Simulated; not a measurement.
# KHgF3: a jump into a vacancy on the K sites, part 2 of 4

This session takes KHgF3 and sets out to find the energy that an atom of K needs to jump into a neighbouring vacancy.

DFT PBEsol, scalar-relativistic, plane waves, PAW.

**5. A further run, with the input changed**

Input file input.yaml:

```yaml
crystal:
  lattice:
    - [6.3841102877, 0.0, -4.5152842899]
    - [-6.3841102877, 0.0, -4.5152842899]
    - [0.0, 6.3877180498, 4.5152842899]
  atoms:
    - { symbol: K, position: [0.25, 0.25, 0.0] }
    - { symbol: K, position: [0.75, 0.75, 0.0] }
    - { symbol: K, position: [0.0, 0.5, 0.5] }
    - { symbol: Hg, position: [0.2579597363, 0.2420402637, 0.5] }
    - { symbol: Hg, position: [0.7421116326, 0.2421116326, -0.0157767348] }
    - { symbol: Hg, position: [0.2578883674, 0.7578883674, 0.0157767348] }
    - { symbol: Hg, position: [0.7420402637, 0.7579597363, 0.5] }
    - { symbol: F, position: [0.2750249693, 0.4999812027, 0.775006172] }
    - { symbol: F, position: [0.7249750307, 0.5000187973, 0.224993828] }
    - { symbol: F, position: [0.2196361511, -1.09736e-05, 0.2196251775] }
    - { symbol: F, position: [0.7803638489, 1.09736e-05, 0.7803748225] }
    - { symbol: F, position: [1.87973e-05, 0.2249750307, 0.224993828] }
    - { symbol: F, position: [0.5000109736, 0.2803638489, 0.7803748225] }
    - { symbol: F, position: [-1.87973e-05, 0.7750249693, 0.775006172] }
    - { symbol: F, position: [0.4999890264, 0.7196361511, 0.2196251775] }
    - { symbol: F, position: [0.0, 0.0, 0.5] }
    - { symbol: F, position: [0.5, 0.0, 0.0] }
    - { symbol: F, position: [0.0, 0.5, 0.0] }
    - { symbol: F, position: [0.5, 0.5, 0.5] }
basis:
  ecutwfc: 420
kpoints:
  mp_grid: { grid: [4, 4, 4] }
hamiltonian:
  x: pbesol
scf:
  occupations: { method: gaussian, width: 0.05 }
  max_iter: 75
output:
  forces: true
  eigenvalues: true
  stress: true
```

Started as:

```sh
$ dft run input.yaml --threads 4 --pin off --max-ram 9216MiB --backend cpu --events-out ev --progress --plain --runs-dir out
```

Output:

```text
Error: YAML parse error: error: line 31 column 3: unknown field `x`, expected one of xc, dispersion, noncollinear_xc, pseudopotentials, hubbard, deformation_potential_offset, integrals
  --> <input>:31:3
   |
29 |   mp_grid: { grid: [4, 4, 4] }
30 | hamiltonian:
31 |   x: pbesol
   |   ^ unknown field `x`, expected one of xc, dispersion, noncollinear_xc, pseudopotentials, hubbard, deformation_potential_offset, integrals
32 | scf:
33 |   occupations: { method: gaussian, width: 0.05 }
   |
```

Wall time 0.02 s (4 threads of Arm Neoverse V1, shared host); peak memory 0.021 GiB.

**6. Diagnosis**

Nothing was computed: the input was turned down at the start. It says: «line 31 column 3: unknown field `x`, expected one of xc, dispersion, noncollinear_xc, pseudopotentials, hubbard, deformation_potential_offset, ...»

In the input, hamiltonian.x is pbesol. A key is misspelt, and the program accepts no key that it doesn't know.

Fix: spell the key as the program lists it.

**7. Relaxing the state after the jump**

Input file input.yaml:

```yaml
crystal:
  lattice:
    - [6.3841102877, 0.0, -4.5152842899]
    - [-6.3841102877, 0.0, -4.5152842899]
    - [0.0, 6.3877180498, 4.5152842899]
  atoms:
    - { symbol: K, position: [0.25, 0.25, 0.0] }
    - { symbol: K, position: [0.75, 0.75, 0.0] }
    - { symbol: K, position: [-0.25, 0.25, 0.5] }
    - { symbol: Hg, position: [0.25, 0.25, 0.5] }
    - { symbol: Hg, position: [0.75, 0.25, 0.0] }
    - { symbol: Hg, position: [0.25, 0.75, 0.0] }
    - { symbol: Hg, position: [0.75, 0.75, 0.5] }
    - { symbol: F, position: [0.25, 0.5, 0.75] }
    - { symbol: F, position: [0.75, 0.5, 0.25] }
    - { symbol: F, position: [0.25, 0.0, 0.25] }
    - { symbol: F, position: [0.75, 0.0, 0.75] }
    - { symbol: F, position: [0.0, 0.25, 0.25] }
    - { symbol: F, position: [0.5, 0.25, 0.75] }
    - { symbol: F, position: [0.0, 0.75, 0.75] }
    - { symbol: F, position: [0.5, 0.75, 0.25] }
    - { symbol: F, position: [0.0, 0.0, 0.5] }
    - { symbol: F, position: [0.5, 0.0, 0.0] }
    - { symbol: F, position: [0.0, 0.5, 0.0] }
    - { symbol: F, position: [0.5, 0.5, 0.5] }
basis:
  ecutwfc: 420
kpoints:
  mp_grid: { grid: [4, 4, 4] }
hamiltonian:
  xc: pbesol
scf:
  occupations: { method: gaussian, width: 0.05 }
output:
  forces: true
  stress: true
  eigenvalues: true
  write_density: true
  write_potential: true
  elf: true
  volumetric_format: npy
relax:
  adjacent_minimum: "off"
  f_tol: 0.02
  max_steps: 50
```

Started as:

```sh
$ dft run input.yaml --threads 4 --pin off --max-ram 9216MiB --backend cpu --events-out ev --progress --plain --runs-dir out
```

Output:

```text
Warning: output.stress: scf.convergence.dr2_threshold = 1e-7 eV (the SCF's general default) is looser than the 1.9e-9 eV advised for a printed stress (1e-10 eV for each atom of the cell: 19). What an SCF threshold leaves in a stress goes as its square root, and in the free energy as the threshold itself, and one threshold admits the most on a small cell: of the crystals measured, under no hybrid functional and no lock of the moments, on runs that ended without the residual-converged pass, on stresses that held no estimate of that error, the worst erred by over 100 MPa in a component at 1e-7 eV an atom and by under 5 at 1e-10. Every solve of this run answers to scf.convergence.dr2_threshold, and the tensor of one is reported: a single SCF on the reported geometry and on this run's grids (its basis.xc_grid and basis.ecutrho_ratio typed), with scf.convergence.dr2_threshold at 1.9e-9 eV or tighter, prints it and tightens no other solve. Else set scf.convergence.dr2_threshold to 1.9e-9 eV or tighter. The threshold is an SCF's pass mark: one that does not reach it within its budget of iterations ends unconverged, or closes short of it on a stop that the run arms, and scf.convergence.dr2_threshold's page says what that costs each kind of run
Warning: RAYON_NUM_THREADS=4 ignored (pool sized by the plan → 4); use --threads N
[... 8 set-up lines as earlier in the session ...]
Crystal: 19 atoms, lattice volume = 368.266 Å³
Basis set: ecut = 420 eV, 7107 PW (Γ), exchange–correlation on 108×108×108 points (8 copies of the dense FFT grid, shifted against one another)
Bands: 115, of which v1, the nominal top of the filled ones, is band 96 counted from 1 (95 counted from 0)
[... 2 set-up lines as earlier in the session ...]
k-points: 18 of 64
[... 13 set-up lines as earlier in the session ...]
SCF iter   1: F=—  HF=-68825.637713 eV  |F-HF|=—  |Δ(HF+E_count)|=         —  Δρ=1.32e-2  dr2=4.19e-1  ethr=1.77e-3  ⟨swp⟩=6.2  Hψ=7876  notcnv=0  defer=79
preconditioner: auto → LDOS  [insulator: Δε(μ)=0.059 eV  Ē_g=14.164 eV  σ=0.050 eV  W_gap=0.51  n_scr=86 (ndim 8)  ℏωp=23.9 eV  f_vac=0.250  D(μ)=9.63/eV (n_scr^D=54)  ε∞_Penn≈3.9  β→1.0]
SCF iter   2: F=—  HF=-68825.674466 eV  |F-HF|=—  |Δ(HF+E_count)|=   3.68e-2  Δρ=1.54e-2  dr2=5.11e-1  ethr=2.19e-4  ⟨swp⟩=2.9  Hψ=4173  notcnv=0  defer=268
SCF iter   3: F=—  HF=-68825.518269 eV  |F-HF|=—  |Δ(HF+E_count)|=   1.56e-1  Δρ=1.77e-3  dr2=5.48e-3  ethr=2.19e-4  ⟨swp⟩=2.3  Hψ=3258  notcnv=0  defer=268
SCF iter   4: F=—  HF=-68825.517281 eV  |F-HF|=—  |Δ(HF+E_count)|=   9.87e-4  Δρ=4.36e-4  dr2=7.41e-4  ethr=2.87e-6  ⟨swp⟩=2.0  Hψ=3236  notcnv=0  defer=268
SCF iter   5: F=—  HF=-68825.517201 eV  |F-HF|=—  |Δ(HF+E_count)|=   8.03e-5  Δρ=3.18e-4  dr2=3.61e-4  ethr=3.88e-7  ⟨swp⟩=1.0  Hψ=1862  notcnv=0  defer=268
SCF iter   6: F=—  HF=-68825.517122 eV  |F-HF|=—  |Δ(HF+E_count)|=   7.89e-5  Δρ=8.91e-5  dr2=1.80e-5  ethr=1.89e-7  ⟨swp⟩=2.1  Hψ=3230  notcnv=0  defer=268
SCF iter   7: F=-68825.517116 eV  HF=-68825.517117 eV  |F-HF|=4.32e-7  |Δ(HF+E_count)|=   5.49e-6  Δρ=1.64e-5  dr2=6.36e-7  ethr=5.24e-9  ⟨swp⟩=17.1  Hψ=19785  notcnv=0
SCF 1 converged in 7 iterations: F = -68825.517116 eV  dr2 = 6.36e-7
relax step   1: F+E_penalty+E_count = -68825.51711636 eV  Δ(F+E_penalty+E_count) = +0.000e0 eV  max|allowed force component| = 3.299e-1 eV/Å  Δτ_max = 0.0000 Å  (7 SCF iters, dr2 threshold 1.00e-5 eV, accepted)
[... 14 lines left out ...]
relax step   2: F+E_penalty+E_count = -68825.93223464 eV  Δ(F+E_penalty+E_count) = -4.151e-1 eV  max|allowed force component| = 2.923e-2 eV/Å  Δτ_max = 0.1907 Å  (8 SCF iters, dr2 threshold 6.80e-6 eV, accepted)
[... 10 lines left out ...]
relax step   3: F+E_penalty+E_count = -68825.93521059 eV  Δ(F+E_penalty+E_count) = -2.976e-3 eV  max|allowed force component| = 6.759e-4 eV/Å  Δτ_max = 0.0176 Å  (8 SCF iters, accepted)
WARN: The input density's exchange-correlation potential varies sharply where the density is thin. Do not read a vacuum level from v_tot or v_xc, or from such a field of the output density. On a cell that repeats whose density bears no net charge and no dipole along the vacuum's axis use v_es (v_loc + v_h of the components); under efield.dipole_correction with no amplitude use v_es + v_field, which holds any external_charges[].barrier, or the levels of the report's work_function block, which leave it out; under a non-zero efield.amplitude the vacuum is tilted and has no level; on a cell that repeats and bears such a dipole with no correction it is tilted too, and efield.dipole_correction with no amplitude gives each side of its ramp a level where efield: is served; in a cell that repeats whose density bears a net charge (total_charge, or a fill off its count) it is curved and has none; of a slab under crystal.periodic whose density bears no net charge use v_es, which has a level on each side, short of where the two are joined; of another it falls or rises all the way out and has none; of a slab beside external_charges read slab_vacuum_level instead, which it has where they leave it neutral. The grid or the basis barely resolves most such structure, and the values can differ between equally converged runs; as a rule a tighter scf.convergence.dr2_threshold does not remove it. Where the density itself ripples (under the LDA too) a higher basis.ecutwfc lessens it. The files hold the spikes' plane waves up to the density's cutoff. Files: v_tot and the like, and their columns of v_z.tsv (output.write_potential); v_xc and the like, and their columns of v_comp_z.tsv (output.write_potential_components); where files of the output density stand in their place, no point of their own thin density is over the threshold below, and this is of outcome.potential() and, of a run that writes arrays (npy), the arrays of these names. Measured: with its Gaussian average of σ = 0.25 Å subtracted twice, the exchange-correlation potential is over 0.1 eV at 804 of the grid points where the equally averaged density (valence and model cores) is under 1e-3 e/Å³, and 3.64 eV at the most among them, at an averaged density of 2.5e-4 e/Å³. See output.write_potential in the manual, Limitations
SCF converged after 8 iterations
Free energy (F): -68825.935211 eV
Harris-Foulkes:  -68825.935211 eV  (|F-HF|=2.11e-9)
Internal energy: -68825.924763 eV  (E = F + TS)
E sigma→0 (E₀):  -68825.929987 eV
Entropy (-TS):   -0.010447 eV (-0.550 meV/atom)
Fermi energy:    2.968450 eV
--- Per-component energies (eV) ---
  E_band       = -3017.436845
  E_kinetic    = 5617.838769
  E_local      = -25318.667089  (includes V_loc(G=0)·N_el)
  E_nonlocal   = 1246.913692
  E_hartree    = 10404.013366
  E_xc         = -2203.850639
  E_vxc        = -2733.275344  (∫ρ·V_xc dr)
  E_paw        = -43806.460283  (= ΣΔE_a)
  E_vpaw       = -2638.299653  (= ΣTr[D̂ρ^β])
  E_aug_tail   = 0.027253  (compensation charges beyond the density's cutoff)
  E_ewald      = -14767.887405
  E_core_change = 2.147572  (= ΣΔE_core)
  E_smearing   = -0.010447  (= −TS)
  E_closure    = -0.000000  (closes the sum)
  Σ components = -68825.935211   (vs F -68825.935211, Δ=0.00e0)
--- Forces (eV/Å), atoms counted from 1 ---
  atom   1  K      0.00000000     0.00000000     0.00000000
  atom   2  K      0.00000000     0.00000000     0.00000000
  atom   3  K     -0.00000000     0.00000000     0.00000000
  atom   4  Hg     0.00000000     0.00000000    -0.00000000
  atom   5  Hg     0.00000000     0.00000000    -0.00000000
  atom   6  Hg     0.00000000     0.00000000     0.00000000
  atom   7  Hg     0.00000000     0.00000000    -0.00000000
  atom   8  F     -0.00037321    -0.00017967    -0.00040986
  atom   9  F      0.00037321     0.00017967    -0.00040986
  atom  10  F      0.00037321     0.00017967     0.00040986
  atom  11  F     -0.00037321    -0.00017967     0.00040986
  atom  12  F     -0.00037321     0.00017967    -0.00040986
  atom  13  F      0.00037321    -0.00017967     0.00040986
  atom  14  F      0.00037321    -0.00017967    -0.00040986
  atom  15  F     -0.00037321     0.00017967     0.00040986
  atom  16  F      0.00048471     0.00000000     0.00000000
  atom  17  F     -0.00000000    -0.00067593     0.00000000
  atom  18  F      0.00000000     0.00067593    -0.00000000
  atom  19  F     -0.00048471    -0.00000000    -0.00000000
  max |Σ_I F_I| component: 5.42e-19 eV/Å
--- Stress (GPa, compression-positive) ---
       -2.716497      -0.000000       0.000000
       -0.000000      -2.729072      -0.000000
        0.000000      -0.000000      -2.720555
  P = ⅓ Tr σ = -2.7220 GPa (-27.220 kbar)
--- Band table (eV; the first three rows and the last of 18) ---
  k-point 0: bands = ["-109.5214", "-109.5214", "-109.5214", "-109.5214", "-57.9807", "-57.9807", "-57.9807", "-57.9806", "-57.9806", "-57.9805", "-57.9805", "-57.9804", "-57.9704", "-57.9704", "-57.9704", "-57.9703", "-24.5103", "-24.5046", "-24.5045", "-18.1517", "-17.9583", "-17.9575", "-17.9573", "-17.9203", "-17.9199", "-17.9197", "-17.8611", "-17.8606", "-17.8211", "-17.8207", "-17.8205", "-8.0784", "-8.0783", "-8.0783", "-8.0541", "-8.0541", "-8.0540", "-8.0187", "-8.0187", "-8.0186", "-3.3171", "-3.3170", "-3.3166", "-3.2156", "-3.2154", "-3.2150", "-2.1689", "-2.1687", "-1.9487", "-1.7543", "-1.7541", "-1.7539", "-1.6949", "-1.6948", "-1.6945", "-1.3834", "-1.3833", "-1.3833", "-1.0213", "-1.0213", "-0.7384", "-0.7383", "-0.7371", "-0.7044", "-0.7037", "-0.1124", "-0.1119", "-0.1118", "-0.0928", "0.5515", "0.5517", "0.5520", "0.7908", "0.7908", "0.7911", "0.9459", "0.9467", "0.9467", "0.9727", "0.9731", "0.9731", "1.0636", "1.0911", "1.0912", "1.2485", "1.2485", "1.2491", "1.3139", "1.3411", "1.3413", "1.3417", "1.3648", "1.3650", "3.1585", "3.1586", "3.1586", "3.8988", "7.7143", "7.7144", "7.7149", "10.4810", "10.5841", "10.5843", "10.5843", "11.2510", "11.2510", "11.2511", "11.6504", "11.7341", "11.7342", "11.9127", "11.9128", "13.0435", "13.0436", "13.0439"]
[... 3 lines left out ...]
--- Relaxed structure (3 steps of the walk, 3 accepted, 0 SCFs on fresh bases) ---
  F+E_penalty+E_count = -68825.93521059 eV   max|allowed force component| = 6.759e-4 eV/Å
  atoms:
    - { symbol: K, position: [0.25, 0.25, 2.8586495166481346e-20] }
    - { symbol: K, position: [0.75, 0.75, 2.8586495166481315e-20] }
    - { symbol: K, position: [-0.24999999999999997, 0.25, 0.5] }
    - { symbol: Hg, position: [0.25, 0.25, 0.5] }
    - { symbol: Hg, position: [0.75, 0.25, 2.8586495166481346e-20] }
    - { symbol: Hg, position: [0.25, 0.75, 2.8586495166481303e-20] }
    - { symbol: Hg, position: [0.75, 0.75, 0.5] }
    - { symbol: F, position: [0.24999422054173182, 0.4837021404997578, 0.7662832671014345] }
    - { symbol: F, position: [0.7174188733983233, 0.48371095344029746, 0.23371673289856565] }
    - { symbol: F, position: [0.2500057794582682, 0.01629785950024229, 0.23371673289856565] }
    - { symbol: F, position: [0.7825811266016766, 0.016289046559702706, 0.7662832671014345] }
    - { symbol: F, position: [-0.01628904655970256, 0.21741887339832336, 0.23371673289856565] }
    - { symbol: F, position: [0.5162890465597026, 0.28258112660167667, 0.7662832671014345] }
    - { symbol: F, position: [-0.01629785950024215, 0.7499942205417317, 0.7662832671014345] }
    - { symbol: F, position: [0.5162978595002423, 0.7500057794582682, 0.23371673289856565] }
    - { symbol: F, position: [-0.01630831031206298, 0.01630831031206298, 0.5] }
    - { symbol: F, position: [0.5162570339365082, 0.016257033936508347, 0.03251406787301666] }
    - { symbol: F, position: [-0.01625703393650829, 0.48374296606349165, -0.03251406787301666] }
    - { symbol: F, position: [0.5163083103120629, 0.483691689687937, 0.5] }
```

It took 57 s on 4 threads of Arm Neoverse V1, shared host; peak memory 1.4 GiB.

Relaxation path:

```csv
step,energy from step 1 (eV/cell),largest force component (eV/Å)
1,0.0000,0.3299
2,-0.4151,0.0292
3,-0.4181,0.0007
```

Step 1 is the start.

Axes a, b and c in the maps are those of this run's conventional cell (a, b, c = 9.031, 9.031, 9.031 Å).

Density in a lattice plane of the grid's cell (edges 9.03 and 9.03 Å, at 0.250 of the third edge), which holds Hg and F.

Ten even steps from '0' (0.00 e/Å³) to '9' (16.15 e/Å³):
```
420003531000100013530002
000000000000000000000000
000000000000000000000000
000001200000000000210000
000015610000000001651000
000001200000000000210000
000000000000000000000000
000000000000000000000000
420003531000100013530002
620016961002620016961002
100013530002420003531000
000000000000000000000000
000000000000000000000000
000000210000000001200000
000001651000000015610000
000000210000000001200000
000000000000000000000000
000000000000000000000000
100013530002420003531000
620016961002620016961002
```
Columns run along the first of these edges and rows up along the second, over one cell in 24 and 20 even steps from the bottom left corner. Atoms in the plane (fractional): Hg at (0.75, 0.00), Hg at (0.25, 0.50), Hg at (0.25, 0.00), Hg at (0.75, 0.50), F at (0.50, 0.02), F at (1.00, 0.52), F at (1.00, 0.98), F at (0.50, 0.48), F at (0.73, 0.25), F at (0.23, 0.75), F at (0.27, 0.25), F at (0.77, 0.75).

ELF in the same plane.

Ten even steps from ' ' (0.00) to '@' (0.82):
```
%%@@**..==******==..--@@@@@@--..==******==..**@@
@@%%::  ::--==--::....==**==....::--==--::  ::%%
--..    ..----::..      ..      ..::----..    ..
      ==%%@@@@@@++..          ..++@@@@@@%%==    
    ..##@@%%##@@%%--          --%%@@##%%@@##..  
      ==%%@@@@@@++..          ..++@@@@@@%%==    
--..    ..----::..      ..      ..::----..    ..
@@%%::  ::--==--::....==**==....::--==--::  ::%%
%%@@**..==******==..--@@@@@@--..==******==..**@@
##@@**::++##%%##++::**@@##@@**::++##%%##++::**@@
@@@@--..==******==..**@@%%@@**..==******==..--@@
**==....::--==--::  ::%%@@%%::  ::--==--::....==
..      ..::----..    ..--..    ..----::..      
      ..++@@@@@@%%==          ==%%@@@@@@++..    
      --%%@@##%%@@##..      ..##@@%%##@@%%--    
      ..++@@@@@@%%==          ==%%@@@@@@++..    
..      ..::----..    ..--..    ..----::..      
**==....::--==--::  ::%%@@%%::  ::--==--::....==
@@@@--..==******==..**@@%%@@**..==******==..--@@
##@@**::++##%%##++::**@@##@@**::++##%%##++::**@@
```
Columns run along the first of these edges and rows up along the second, over one cell in 24 and 20 even steps from the bottom left corner. Atoms in the plane (fractional): Hg at (0.75, 0.00), Hg at (0.25, 0.50), Hg at (0.25, 0.00), Hg at (0.75, 0.50), F at (0.50, 0.02), F at (1.00, 0.52), F at (1.00, 0.98), F at (0.50, 0.48), F at (0.73, 0.25), F at (0.23, 0.75), F at (0.27, 0.25), F at (0.77, 0.75).

Both are smooth fields of the valence electrons: close to the nuclei they are not physical.

Outside the cores ELF peaks at 0.84 beside F, off the lines to its neighbours, 0.6 Å from F; 0.83 in the shell around F, 0.6 Å from F.

**8. The same system, input altered**

Input file input.yaml:

```yaml
crystal:
  lattice:
    - [5.10728823, 0.0, -3.61222743]
    - [-5.10728823, 0.0, -3.61222743]
    - [0.0, 5.11017444, 3.61222743]
  atoms:
    - { symbol: K, position: [0.25, 0.25, 0.0] }
    - { symbol: K, position: [0.75, 0.75, 0.0] }
    - { symbol: K, position: [-0.25, 0.25, 0.5] }
    - { symbol: Hg, position: [0.25, 0.25, 0.5] }
    - { symbol: Hg, position: [0.75, 0.25, 0.0] }
    - { symbol: Hg, position: [0.25, 0.75, 0.0] }
    - { symbol: Hg, position: [0.75, 0.75, 0.5] }
    - { symbol: F, position: [0.2499942205, 0.4837021405, 0.7662832671] }
    - { symbol: F, position: [0.7174188734, 0.4837109534, 0.2337167329] }
    - { symbol: F, position: [0.2500057795, 0.0162978595, 0.2337167329] }
    - { symbol: F, position: [0.7825811266, 0.0162890466, 0.7662832671] }
    - { symbol: F, position: [-0.0162890466, 0.2174188734, 0.2337167329] }
    - { symbol: F, position: [0.5162890466, 0.2825811266, 0.7662832671] }
    - { symbol: F, position: [-0.0162978595, 0.7499942205, 0.7662832671] }
    - { symbol: F, position: [0.5162978595, 0.7500057795, 0.2337167329] }
    - { symbol: F, position: [-0.0163083103, 0.0163083103, 0.5] }
    - { symbol: F, position: [0.5162570339, 0.0162570339, 0.0325140679] }
    - { symbol: F, position: [-0.0162570339, 0.4837429661, -0.0325140679] }
    - { symbol: F, position: [0.5163083103, 0.4836916897, 0.5] }
basis:
  ecutwfc: 420
kpoints:
  mp_grid: { grid: [4, 4, 4] }
hamiltonian:
  xc: pbesol
scf:
  occupations: { method: gaussian, width: 0.05 }
  max_iter: 100
output:
  forces: true
  eigenvalues: true
  stress: true
```

Started as:

```sh
$ dft run input.yaml --threads 4 --pin off --max-ram 9216MiB --backend cpu --events-out ev --progress --plain --runs-dir out
```

Output, shortened:

```text
Warning: RAYON_NUM_THREADS=4 ignored (pool sized by the plan → 4); use --threads N
[...]
[... 5 set-up lines as earlier in the session ...]
[...]
Crystal: 19 atoms, lattice volume = 188.552 Å³
[...]
  atom   5  Hg     0.00000000     0.00000000     0.00000000
  atom   6  Hg     0.00000000     0.00000000     0.00000000
  atom   7  Hg     0.00000000     0.00000000     0.00000000
  atom   8  F      0.65110831     0.64628543     0.91759868
[...]
--- Stress (GPa, compression-positive) ---
      178.686350      -0.000000       0.000000
       -0.000000     178.775876       0.000000
        0.000000       0.000000     178.756252
  P = ⅓ Tr σ = 178.7395 GPa (1787.395 kbar)
--- Band table (eV; the first three rows and the last of 18) ---
[...]
```

Wall time 7.8 s (4 threads of Arm Neoverse V1, shared host); peak memory 0.88 GiB.

**9. A look at that input**

This run ends as converged. It gives a pressure of 179 GPa, far from the sound run.

All distances are much too short, so cores begin to overlap. The shortest distance in the input is 1.81 Å, between atoms 6 (Hg) and 17 (F).

The cure: use the intended lattice or bond lengths.

```tsv
run	ending	energy change	pressure (GPa)	gap (eV)	force (eV/Å)	cycles	time
step 7	converged	0	-2.7	0.00	0.00	-	57 s
altered	converged	+2.60 eV/atom	178.7	0.00	1.30	8	7.8 s
```

Changing the structure moves the energy by +2.60 eV/atom, and the pressure goes from -2.7 to 178.7 GPa and the largest force goes from 0.00 to 1.30 eV/Å.

[end of part 2 of 4]
